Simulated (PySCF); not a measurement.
# p-toluidine (C7H9N): geometry, NMR shifts, spin-spin couplings and electronic excitations

Aim: predict the NMR shifts, spin-spin couplings and electronic excitations of p-toluidine (C7H9N) (`Cc1ccc(N)cc1`).

The runs use PySCF 2.14.0, with density-fitted response routines of our own; the level of theory stands in each step. All values are computed, except where a source is named. Atoms are numbered from 0 throughout.

## 1. The starting structure

17 atoms, charge 0, multiplicity 1; geometry from: GFN2-xTB.

Bonds of the start (Å): C0–C1 1.50, C1–C2 1.39, C2–C3 1.38, C3–C4 1.39, C4–N5 1.38, C4–C6 1.39, C6–C7 1.38, C7–C1 1.39, C0–H8 1.09, C0–H9 1.09, C0–H10 1.09, C2–H11 1.08, C3–H12 1.08, N5–H13 1.01, N5–H14 1.01, C6–H15 1.08, C7–H16 1.08.

## 2. Geometry optimisation at PBE0-D3(BJ)/def2-SVP

The job: settings as JSON, then the geometry in Å.

```
{"job": {"xc": "PBE0", "basis": "def2-SVP", "d3": "d3bj", "grid": 1, "kind": "geom"}, "charge": 0, "multiplicity": 1}
C     -2.671050    -0.389625     0.056951
C     -1.183518    -0.197846     0.031993
C     -0.459922    -0.380133    -1.139811
C      0.906139    -0.184335    -1.175750
C      1.596085     0.201249    -0.027360
N      2.974809     0.323057    -0.036958
C      0.873371     0.386050     1.150174
C     -0.492702     0.188340     1.173431
H     -3.006046    -0.685412     1.048728
H     -3.177616     0.540368    -0.206366
H     -2.974574    -1.150763    -0.658729
H     -0.974945    -0.680247    -2.041562
H      1.452414    -0.334060    -2.096824
H      3.396382     0.476362    -0.939123
H      3.372621     0.878805     0.703337
H      1.393926     0.684436     2.049540
H     -1.032372     0.335786     2.098421
```

**Question.** This job is followed by: GIAO PBE0/pcSseg-1 NMR shielding, non-relativistic, gas phase; B3LYP/pcJ-1 indirect spin-spin coupling, non-relativistic, gas phase; TDDFT CAM-B3LYP/def2-SVPD, vertical, gas phase, core orbitals frozen in the response; GIAO wB97X-D/pcSseg-1 NMR shielding, non-relativistic, gas phase. What will the session give for the following? point group; rotational constants (main isotopes); 13C shifts against TMS (PBE0/pcSseg-1, means over atoms taken as alike); 1H shifts against TMS (PBE0/pcSseg-1, means over atoms taken as alike); 15N shifts against NH3 (PBE0/pcSseg-1); largest coupling of the table (B3LYP/pcJ-1); lowest singlet (CAM-B3LYP/def2-SVPD); brightest single state of those computed; lowest triplet; vertical ionisation energy (ΔSCF); range of the shift of N5.

**Answer**, as computed:

```
                                                               quantity                                 value
                                                            point group                                    Cs
                                   rotational constants (main isotopes)                  5.48, 1.45, 1.16 GHz
13C shifts against TMS (PBE0/pcSseg-1, means over atoms taken as alike)  149.4, 135.6, 129.5, 116.7, 22.1 ppm
 1H shifts against TMS (PBE0/pcSseg-1, means over atoms taken as alike)            7.04, 6.48, 2.92, 2.21 ppm
                                 15N shifts against NH3 (PBE0/pcSseg-1)                              74.3 ppm
                            largest coupling of the table (B3LYP/pcJ-1)              1J(C,H) C2–H11, 161.2 Hz
                                   lowest singlet (CAM-B3LYP/def2-SVPD)           4.74 eV (261 nm), f = 0.038
                               brightest single state of those computed           state 6, 6.75 eV, f = 0.622
                                                         lowest triplet                               3.80 eV
                                      vertical ionisation energy (ΔSCF)                               7.59 eV
                                               range of the shift of N5                      69.3 to 74.3 ppm
```

The optimisation took 4 steps and gained 0.044 eV; among the close pairs (by a distance rule), C2–H11 changed most, from 1.081 to 1.094 Å. In the run at B3LYP/pcJ-1, the largest coupling of the table is C2–H11 (mean over like pairs), 161.2 Hz, of which the Fermi-contact term gives 160.0 Hz. The first singlet state (HOMO→LUMO 0.89) lies at 4.74 eV and is weak; of the 10 states computed, the strongest absorption comes from state 6 at 6.75 eV. The lowest triplet lies 0.94 eV below the lowest singlet (triplets in Tamm-Dancoff, singlets in full TDDFT). At CAM-B3LYP/def2-SVPD, the highest states lie near or above the ionisation energy, where they hang on the basis. The orbital energy would give 6.91 eV for ionisation, ΔSCF gives 7.59 eV. The dipole moment, 1.38 D, compares with 1.31 D measured (one conformer here). In ppm, N5 moves most: its shift spreads over 5.0 ppm, from 69.3 (wB97X-D/pcSseg-1) to 74.3 (PBE0/pcSseg-1). Part of that comes from the computed reference.

**Sources of the measured values.**

From Muller, Mokrushina, Arlt, J. Chem. Eng. Data 57 (2012) 1231, supporting information: dipole moment (phase not stated) 1.31 D.

Wall time of the runs with 17 atoms in the input: PBE0/pcSseg-1 NMR shielding, 22 s; wB97X-D/pcSseg-1 NMR shielding, 30 s; PBE0-D3(BJ)/def2-SVP geometry optimisation, 51 s; B3LYP/pcJ-1 indirect spin-spin coupling, 86 s; TDDFT CAM-B3LYP/def2-SVPD, 96 s. They ran on one thread (processor not recorded). The times give a sense of scale, and aren't a controlled comparison.
